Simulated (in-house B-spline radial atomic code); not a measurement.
# K⁺: a fraction of an electron removed from 3p

The exact energy is linear between whole electron numbers. How far does PW91 stray from that for K⁺, with charge removed from 3p step by step?

Program: in-house B-spline radial atomic code version 1. Level of theory: scalar-relativistic (spin-free one-electron X2C) PW91, spin-polarised, spherical fractional occupations, Fermi nucleus, basis-set limit. These are calculated values, not measurements, unless marked.

## (1) The system

* element: potassium (Z = 19)
* charge: +1
* electrons: 18
* configuration: [Ne] 3s2 3p6
* Hamiltonian: scalar-relativistic (X2C)
* nucleus: Fermi, rms radius 3.435 fm

Outer shells as boxes (Hund's rule):

[Ne] 3s2 3p6
```
[Ne] core
3s [↑↓]
3p [↑↓][↑↓][↑↓]
```

Where spins are not typed, each open shell is filled with up spins first.

## (2) The start, at fraction 0

Settings, as recorded:

```ini
Z = 19
electrons = 18.0
configuration = [Ne] 3s2 3p6
hamiltonian = x2c
method = pw91,pw91
spin_polarised = True
nucleus = fermi
rms_radius = 3.4349
mass_number = 39
atomic_mass = 38.96370648482
speed_of_light = 137.035999084
```

## (3) 0.12 electron removed from 3p

The settings differ from step 2 so:

```diff
@@ -1,4 +1,4 @@
 Z = 19
-electrons = 18.0
-configuration = [Ne] 3s2 3p6
+electrons = 17.88
+configuration = [Ne] 3s2 3p5.88
 hamiltonian = x2c
```

## (4) 0.19 electron removed from 3p

The settings differ from step 3 so:

```diff
@@ -1,4 +1,4 @@
 Z = 19
-electrons = 17.88
-configuration = [Ne] 3s2 3p5.88
+electrons = 17.81
+configuration = [Ne] 3s2 3p5.81
 hamiltonian = x2c
```

## (5) 0.35 electron removed from 3p

The settings differ from step 4 so:

```diff
@@ -1,4 +1,4 @@
 Z = 19
-electrons = 17.81
-configuration = [Ne] 3s2 3p5.81
+electrons = 17.65
+configuration = [Ne] 3s2 3p5.65
 hamiltonian = x2c
```

## (6) 0.38 electron removed from 3p

The settings differ from step 5 so:

```diff
@@ -1,4 +1,4 @@
 Z = 19
-electrons = 17.65
-configuration = [Ne] 3s2 3p5.65
+electrons = 17.62
+configuration = [Ne] 3s2 3p5.62
 hamiltonian = x2c
```

## (7) 0.5 electron removed from 3p

The settings differ from step 6 so:

```diff
@@ -1,4 +1,4 @@
 Z = 19
-electrons = 17.62
-configuration = [Ne] 3s2 3p5.62
+electrons = 17.5
+configuration = [Ne] 3s2 3p5.5
 hamiltonian = x2c
```

## (8) 0.51 electron removed from 3p

The settings differ from step 7 so:

```diff
@@ -1,4 +1,4 @@
 Z = 19
-electrons = 17.5
-configuration = [Ne] 3s2 3p5.5
+electrons = 17.490000000000002
+configuration = [Ne] 3s2 3p5.49
 hamiltonian = x2c
```

## (9) 0.69 electron removed from 3p

The settings differ from step 8 so:

```diff
@@ -1,4 +1,4 @@
 Z = 19
-electrons = 17.490000000000002
-configuration = [Ne] 3s2 3p5.49
+electrons = 17.31
+configuration = [Ne] 3s2 3p5.31
 hamiltonian = x2c
```

## (10) 0.84 electron removed from 3p

The settings differ from step 9 so:

```diff
@@ -1,4 +1,4 @@
 Z = 19
-electrons = 17.31
-configuration = [Ne] 3s2 3p5.31
+electrons = 17.16
+configuration = [Ne] 3s2 3p5.16
 hamiltonian = x2c
```

## (11) 0.93 electron removed from 3p

The settings differ from step 10 so:

```diff
@@ -1,4 +1,4 @@
 Z = 19
-electrons = 17.16
-configuration = [Ne] 3s2 3p5.16
+electrons = 17.07
+configuration = [Ne] 3s2 3p5.07
 hamiltonian = x2c
```

## (12) 1 electron removed from 3p

The settings differ from step 11 so:

```diff
@@ -1,4 +1,4 @@
 Z = 19
-electrons = 17.07
-configuration = [Ne] 3s2 3p5.07
+electrons = 17.0
+configuration = [Ne] 3s2 3p5
 hamiltonian = x2c
```

How does the energy change with the fraction, and which way and how far does it bend from the straight line between the ends?

As calculated:

| fraction | energy change (eV) | less the straight line (eV) | level 3p down (eV) | sum of <r²> (bohr²) |
| --- | --- | --- | --- | --- |
| 0 | 0.0000 | 0.0000 | -24.950 | 19.484 |
| 0.12 | 3.0888 | -0.7156 | -26.533 | 18.957 |
| 0.19 | 4.9786 | -1.0450 | -27.464 | 18.656 |
| 0.35 | 9.5445 | -1.5516 | -29.615 | 17.990 |
| 0.38 | 10.4391 | -1.6081 | -30.022 | 17.868 |
| 0.5 | 14.1397 | -1.7119 | -31.658 | 17.390 |
| 0.51 | 14.4570 | -1.7117 | -31.795 | 17.350 |
| 0.69 | 20.4032 | -1.4720 | -34.280 | 16.659 |
| 0.84 | 25.7023 | -0.9284 | -36.377 | 16.104 |
| 0.93 | 29.0333 | -0.4507 | -37.646 | 15.780 |
| 1 | 31.7032 | 0.0000 | -38.638 | 15.532 |

What this shows: From fraction 0 to 1 the energy changes by 31.703 eV. It sags under the straight line by up to 1.71 eV (at 0.5); exact theory is straight between whole electron numbers, so this convex bend is an error (delocalisation) that favours fractional charges. Slater's transition state, the slope from the orbital energy at fraction 0.5 (Janak's theorem), gives 31.658 eV for the whole step. The tabulated ionisation energy is 31.625 ± 0.00019 eV (measured; NIST Atomic Spectra Database), so the whole step is off by +0.08 eV, and minus the highest level at fraction 0 (24.950 eV) by -6.68 eV.

**Sources of the measured values.**

From NIST Atomic Spectra Database: ionisation energy of K⁺ 31.625 eV.

Timing: 11 timed runs behind this took 0.11 to 0.27 s of wall time each (median 0.11 s), on one thread (processor not recorded).
